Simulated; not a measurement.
# InAg (Pm-3m): notebook

One crystal, InAg, is run at these levels: r2SCAN; tasks: single point, equation of state.

All numbers are computed with an electronic-structure code; they aren't measurements. Logs are shortened: lines on timing, memory, paths and dates and some standing lists are left out, and cuts for length are marked.

## Step 1: The crystal as given

The structure is cubic, space group Pm-3m (No. 221). The conventional cell has a = 3.465 Å, b = 3.465 Å, c = 3.465 Å, α = 90.00°, β = 90.00°, γ = 90.00°. In (site symmetry m-3m) has 8 Ag at 3.00 Å as nearest neighbours. Around Ag (site symmetry m-3m) lie 8 In at 3.00 Å.

The cell comes from a database or a generator and needn't be the stable form of this composition.

## Step 2: Single point, r2SCAN, 19.55 Å³/atom (volume scaled by 0.94)

Contents of input.yaml:

```yaml
crystal:
  lattice:
    - [3.394058841, 0.0, 0.0]
    - [0.0, 3.394058841, 0.0]
    - [0.0, 0.0, 3.394058841]
  atoms:
    - { symbol: In, position: [0.5, 0.5, 0.5] }
    - { symbol: Ag, position: [0.0, 0.0, 0.0] }
hamiltonian:
  xc: r2scan
  pseudopotentials: { kind: paw }
kpoints:
  mp_grid: { grid: [8, 8, 8] }
scf:
  occupations: { method: fermi_dirac, width: 0.05 }
output:
  forces: true
  stress: true
  eigenvalues: true
```

Potentials or basis: built-in PAW.

Command:

```sh
$ dft run input.yaml --threads 2 --pin off --max-ram 5632MiB --backend cpu --events-out ev --progress --plain --runs-dir out
```

Standard output:

```text
Warning: RAYON_NUM_THREADS=2 ignored (pool sized by the plan → 2); use --threads N
Engine: dft, x86_64-unknown-linux-gnu
Pseudopotentials: kind: paw
Pseudopotential: In, paw, valence charge 13, recommended cutoff 500 eV (meta_gga), In.paw
Pseudopotential: Ag, paw, valence charge 19, recommended cutoff 500 eV (meta_gga), Ag.paw
Functional definition: r2SCAN
  parameter k0 = 0.174
  parameter k1 = 0.065
  parameter a1 = 4.9479
  exchange = r2scan_x(k0 = k0, k1 = k1, a1 = a1)
  correlation = r2scan_c
Crystal: 2 atoms, lattice volume = 39.098 Å³
Basis set: ecut = 500 eV, 1021 PW (Γ), exchange–correlation on 100×100×100 points (64 copies of the dense FFT grid, shifted against one another)
Bands: 20, of which v1, the nominal top of the filled ones, is band 16 counted from 1 (15 counted from 0)
Symmetry: 48 space group operations
Space group: Pm-3m (ITA 221), of the structure as read, at distance tolerance 3.4e-5 Å
k-points: 35 of 512
Non-local potential: In, projectors of the file, l = 0: 2, l = 1: 2, l = 2: 2, l = 3: 2
Non-local potential: Ag, projectors of the file, l = 0: 3, l = 1: 2, l = 2: 2, l = 3: 1
PAW form: soft (Blöchl's): semilocal exchange-correlation on the pseudo side does not see the compensation charge
PAW frozen core: In, regenerated for the run's functional (the file was generated under x = pbe(κ = 0.804, μ = 0.2195149727645171), c = pbe(β = 0.06672455060314922))
PAW frozen core: Ag, regenerated for the run's functional (the file was generated under x = pbe(κ = 0.804, μ = 0.2195149727645171), c = pbe(β = 0.06672455060314922))
PAW one-centre angular grid: In, 590 points (default); XC on 289 of its mesh's 2783 points in the sphere
PAW one-centre angular grid: Ag, 590 points (default); XC on 160 Gauss nodes
Initial density: superposition of atomic densities (neutral atoms: chi_scale 0, normalization atom), corrected by the library's trained network
Initial wavefunctions: pseudopotential atomic-orbital guess
Functional: x = r2scan, c = r2scan; τ floored in thin density (d = 2e-4 eV/Å³)
SCF iter   1: F=—  HF=-13215.629054 eV  |F-HF|=—  |Δ(HF+E_count)|=         —  Δρ=9.38e-3  dr2=3.24e-2  dr2_τ=3.79e-3  ethr=1.77e-3  ⟨swp⟩=5.9  Hψ=3025  notcnv=0
preconditioner: auto → Resta (q_TF=auto, 2.639 Å⁻¹)  ε∞=4.8  [insulator: Δε(μ)=0.169 eV  Ē_g=14.966 eV  σ=0.050 eV  W_gap=0.68  n_scr=18 (ndim 8)  ℏωp=29.1 eV  f_vac=0.000  D(μ)=0.60/eV (n_scr^D=0)  ε∞_Penn≈4.8]
SCF iter   2: F=—  HF=-13215.625844 eV  |F-HF|=—  |Δ(HF+E_count)|=   3.21e-3  Δρ=4.11e-3  dr2=3.62e-3  dr2_τ=5.32e-4  ethr=1.01e-4  ⟨swp⟩=2.7  Hψ=1417  notcnv=0  defer=5
SCF iter   3: F=—  HF=-13215.625210 eV  |F-HF|=—  |Δ(HF+E_count)|=   6.34e-4  Δρ=1.25e-3  dr2=4.99e-4  dr2_τ=2.24e-5  ethr=1.13e-5  ⟨swp⟩=2.2  Hψ=987  notcnv=0  defer=5
SCF iter   4: F=—  HF=-13215.625110 eV  |F-HF|=—  |Δ(HF+E_count)|=   9.97e-5  Δρ=2.99e-4  dr2=1.65e-5  dr2_τ=2.23e-6  ethr=1.56e-6  ⟨swp⟩=2.1  Hψ=923  notcnv=0  defer=5
SCF iter   5: F=—  HF=-13215.625134 eV  |F-HF|=—  |Δ(HF+E_count)|=   2.37e-5  Δρ=7.12e-5  dr2=9.55e-7  dr2_τ=7.65e-8  ethr=5.17e-8  ⟨swp⟩=2.0  Hψ=1237  notcnv=0  defer=5
SCF iter   6: F=-13215.625136 eV  HF=-13215.625136 eV  |F-HF|=5.29e-8  |Δ(HF+E_count)|=   1.82e-6  Δρ=1.39e-5  dr2=6.69e-8  dr2_τ=2.14e-9  ethr=3.13e-10  ⟨swp⟩=6.9  Hψ=3277  notcnv=0
SCF 1 converged in 6 iterations: F = -13215.625136 eV  dr2 = 6.69e-8
SCF converged after 6 iterations
Free energy (F): -13215.625136 eV
Harris-Foulkes:  -13215.625136 eV  (|F-HF|=5.29e-8)
Internal energy: -13215.619775 eV  (E = F + TS)
E sigma→0 (E₀):  -13215.622455 eV
Entropy (-TS):   -0.005361 eV (-2.680 meV/atom)
Fermi energy:    15.246571 eV
--- Per-component energies (eV) ---
  E_band       = -283.233443
  E_kinetic    = 771.529968
  E_local      = -3419.027091  (includes V_loc(G=0)·N_el)
  E_nonlocal   = 448.098357
  E_hartree    = 1499.357672
  E_xc         = -380.369306
  E_vxc        = -371.450493  (∫ρ·V_xc dr)
  E_paw        = -8105.353623  (= ΣΔE_a)
  E_vpaw       = -737.776586  (= ΣTr[D̂ρ^β])
  E_aug_tail   = 0.000066  (compensation charges beyond the density's cutoff)
  E_vtau       = 26.692860  (kinetic-family band-sum trace: ∫τ·v_τ [+ j·A + Jᵃ·Aᵃ] dr)
  E_ewald      = -4030.312054
  E_core_change = 0.456235  (= ΣΔE_core)
  E_smearing   = -0.005361  (= −TS)
  E_closure    = 0.000000  (closes the sum)
  Σ components = -13215.625136   (vs F -13215.625136, Δ=0.00e0)
--- Forces (eV/Å), atoms counted from 1 ---
  atom   1  In     0.00000000    -0.00000000    -0.00000000
  atom   2  Ag    -0.00000000    -0.00000000     0.00000000
  max |Σ_I F_I| component: 2.85e-29 eV/Å
--- Stress (GPa, compression-positive) ---
        4.288627       0.000000       0.000000
        0.000000       4.288627       0.000000
        0.000000       0.000000       4.288627
  P = ⅓ Tr σ = 4.2886 GPa (42.886 kbar)
--- Band table (eV; the first three rows and the last of 35) ---
  k-point 0: bands = ["-80.3311", "-42.9404", "-42.9404", "-42.9404", "-0.5717", "-0.5717", "-0.2588", "-0.2588", "-0.2588", "4.7111", "9.0747", "9.0747", "10.0162", "10.0162", "10.0162", "18.5105", "18.5105", "18.5105", "22.4574", "23.9477"]
  k-point 1: bands = ["-80.3310", "-42.9422", "-42.9402", "-42.9402", "-0.5654", "-0.5307", "-0.2716", "-0.2716", "-0.2552", "4.9471", "9.0772", "9.1262", "9.9247", "9.9247", "10.0103", "16.7734", "18.8975", "18.8975", "22.9971", "23.9852"]
  k-point 2: bands = ["-80.3309", "-42.9465", "-42.9399", "-42.9399", "-0.5503", "-0.4321", "-0.3022", "-0.3022", "-0.2464", "5.6472", "9.0831", "9.2148", "9.7192", "9.7192", "9.9958", "14.1804", "19.9802", "19.9802", "23.3476", "24.0948"]
  k-point 34: bands = ["-80.3297", "-42.9506", "-42.9506", "-42.9506", "-0.4775", "-0.4775", "-0.4775", "-0.0851", "-0.0851", "8.5535", "8.5535", "8.5535", "10.3945", "10.3945", "14.2817", "17.5251", "17.5251", "17.5251", "17.8415", "17.8415"]
```

Wall time 9.3 s (2 threads of Intel Xeon at 2.50GHz (Skylake/Cascade Lake), shared host); peak memory 0.42 GiB.

Results:

```
Free energy            : -13215.6251 eV
Pressure               : 4.3 GPa
Band gap on the k mesh : none (metal or under the smearing width)
```

Caveat: the PAW data sets come from PBE, with cores solved anew for the run's functional, which leaves a small shift of forces and pressure.

## Step 3: Single point, r2SCAN, 19.97 Å³/atom (volume scaled by 0.96)

Edit input.yaml of step 2 so:

```diff
@@ -2,5 +2,5 @@
   lattice:
-    - [3.394058841, 0.0, 0.0]
-    - [0.0, 3.394058841, 0.0]
-    - [0.0, 0.0, 3.394058841]
+    - [3.4179614513, 0.0, 0.0]
+    - [0.0, 3.4179614513, 0.0]
+    - [0.0, 0.0, 3.4179614513]
   atoms:
```

Potentials or basis: built-in PAW.

Command:

```sh
$ dft run input.yaml --threads 2 --pin off --max-ram 5632MiB --backend cpu --events-out ev --progress --plain --runs-dir out
```

Wall time 9.7 s (2 threads of Intel Xeon at 2.50GHz (Skylake/Cascade Lake), shared host); peak memory 0.42 GiB.

It converged, with:

- Free energy: -13215.6427 eV
- Pressure: 2.5 GPa
- Band gap on the k mesh: none (metal or under the smearing width)

Caveat: the PAW data sets come from PBE, with cores solved anew for the run's functional, which leaves a small shift of forces and pressure.

## Step 4: Single point, r2SCAN, 20.38 Å³/atom (volume scaled by 0.98)

Edit input.yaml of step 3 so:

```diff
@@ -2,5 +2,5 @@
   lattice:
-    - [3.4179614513, 0.0, 0.0]
-    - [0.0, 3.4179614513, 0.0]
-    - [0.0, 0.0, 3.4179614513]
+    - [3.4415343442, 0.0, 0.0]
+    - [0.0, 3.4415343442, 0.0]
+    - [0.0, 0.0, 3.4415343442]
   atoms:
```

Command:

```sh
$ dft run input.yaml --threads 2 --pin off --max-ram 5632MiB --backend cpu --events-out ev --progress --plain --runs-dir out
```

Run time: 9 s. Hardware: 2 threads of Intel Xeon at 2.50GHz (Skylake/Cascade Lake), shared host; peak memory 0.44 GiB.

Results (log left out):

| Quantity | Value |
| --- | --- |
| Free energy | -13215.6517 eV |
| Pressure | 1.0 GPa |
| Band gap on the k mesh | none (metal or under the smearing width) |

Caveat: the PAW data sets come from PBE, with cores solved anew for the run's functional, which leaves a small shift of forces and pressure.

## Step 5: Single point, r2SCAN, 20.80 Å³/atom

Edit input.yaml of step 4 so:

```diff
@@ -2,5 +2,5 @@
   lattice:
-    - [3.4415343442, 0.0, 0.0]
-    - [0.0, 3.4415343442, 0.0]
-    - [0.0, 0.0, 3.4415343442]
+    - [3.46478866, 0.0, 0.0]
+    - [0.0, 3.46478866, 0.0]
+    - [0.0, 0.0, 3.46478866]
   atoms:
@@ -19 +19,5 @@
   eigenvalues: true
+  write_density: true
+  write_potential: true
+  elf: true
+  volumetric_format: npy
```

Command:

```sh
$ dft run input.yaml --threads 2 --pin off --max-ram 5632MiB --backend cpu --events-out ev --progress --plain --runs-dir out
```

Wall time 13 s (2 threads of Intel Xeon at 2.50GHz (Skylake/Cascade Lake), shared host); peak memory 0.44 GiB.

It converged, with:

```
Free energy            : -13215.6529 eV
Pressure               : -0.4 GPa
Band gap on the k mesh : none (metal or under the smearing width)
```

Caveat: the PAW data sets come from PBE, with cores solved anew for the run's functional, which leaves a small shift of forces and pressure.

## Step 6: Single point, r2SCAN, 21.21 Å³/atom (volume scaled by 1.02)

Contents of input.yaml:

```yaml
crystal:
  lattice:
    - [3.487734949, 0.0, 0.0]
    - [0.0, 3.487734949, 0.0]
    - [0.0, 0.0, 3.487734949]
  atoms:
    - { symbol: In, position: [0.5, 0.5, 0.5] }
    - { symbol: Ag, position: [0.0, 0.0, 0.0] }
hamiltonian:
  xc: r2scan
  pseudopotentials: { kind: paw }
kpoints:
  mp_grid: { grid: [8, 8, 8] }
scf:
  occupations: { method: fermi_dirac, width: 0.05 }
output:
  forces: true
  stress: true
  eigenvalues: true
```

Potentials or basis: built-in PAW.

Command:

```sh
$ dft run input.yaml --threads 2 --pin off --max-ram 5632MiB --backend cpu --events-out ev --progress --plain --runs-dir out
```

Run time: 9.2 s. Hardware: 2 threads of Intel Xeon at 2.50GHz (Skylake/Cascade Lake), shared host; peak memory 0.44 GiB.

Results (log left out):

```
Free energy            : -13215.6476 eV
Pressure               : -1.6 GPa
Band gap on the k mesh : none (metal or under the smearing width)
```

Caveat: the PAW data sets come from PBE, with cores solved anew for the run's functional, which leaves a small shift of forces and pressure.

## Step 7: Single point, r2SCAN, 21.63 Å³/atom (volume scaled by 1.04)

Edit input.yaml of step 6 so:

```diff
@@ -2,5 +2,5 @@
   lattice:
-    - [3.487734949, 0.0, 0.0]
-    - [0.0, 3.487734949, 0.0]
-    - [0.0, 0.0, 3.487734949]
+    - [3.5103832131, 0.0, 0.0]
+    - [0.0, 3.5103832131, 0.0]
+    - [0.0, 0.0, 3.5103832131]
   atoms:
```

Command:

```sh
$ dft run input.yaml --threads 2 --pin off --max-ram 5632MiB --backend cpu --events-out ev --progress --plain --runs-dir out
```

Wall time 8.9 s (2 threads of Intel Xeon at 2.50GHz (Skylake/Cascade Lake), shared host); peak memory 0.44 GiB.

The run converged. Its results:

| Item | Value |
| --- | --- |
| Free energy | -13215.6366 eV |
| Pressure | -2.6 GPa |
| Band gap on the k mesh | none (metal or under the smearing width) |

Caveat: the PAW data sets come from PBE, with cores solved anew for the run's functional, which leaves a small shift of forces and pressure.

## Step 8: Single point, r2SCAN, 22.04 Å³/atom (volume scaled by 1.06)

Edit input.yaml of step 7 so:

```diff
@@ -2,5 +2,5 @@
   lattice:
-    - [3.5103832131, 0.0, 0.0]
-    - [0.0, 3.5103832131, 0.0]
-    - [0.0, 0.0, 3.5103832131]
+    - [3.5327429447, 0.0, 0.0]
+    - [0.0, 3.5327429447, 0.0]
+    - [0.0, 0.0, 3.5327429447]
   atoms:
```

Command:

```sh
$ dft run input.yaml --threads 2 --pin off --max-ram 5632MiB --backend cpu --events-out ev --progress --plain --runs-dir out
```

Run time: 6.7 s. Hardware: 2 threads of Intel Xeon at 2.50GHz (Skylake/Cascade Lake), shared host; peak memory 0.44 GiB.

Results (log left out):

* Free energy: -13215.6208 eV
* Pressure: -3.5 GPa
* Band gap on the k mesh: none (metal or under the smearing width)

Caveat: the PAW data sets come from PBE, with cores solved anew for the run's functional, which leaves a small shift of forces and pressure.

## Step 9: Equation of state, r2SCAN

Potentials or basis: built-in PAW.

This step only gathers the single runs of the series.

What came out:

- Equilibrium volume: 20.66 Å³/atom
- Bulk modulus: 66 GPa
- Pressure derivative of the bulk modulus: 6.2

Energy against volume, from the lowest point:
```csv
volume (Å³/atom),energy (meV/atom)
19.549,13.91
19.965,5.10
20.381,0.64
20.797,0.00
21.213,2.67
21.629,8.16
22.045,16.09
```

Caveat: the PAW data sets were made with another functional, which shifts forces and pressure a little.
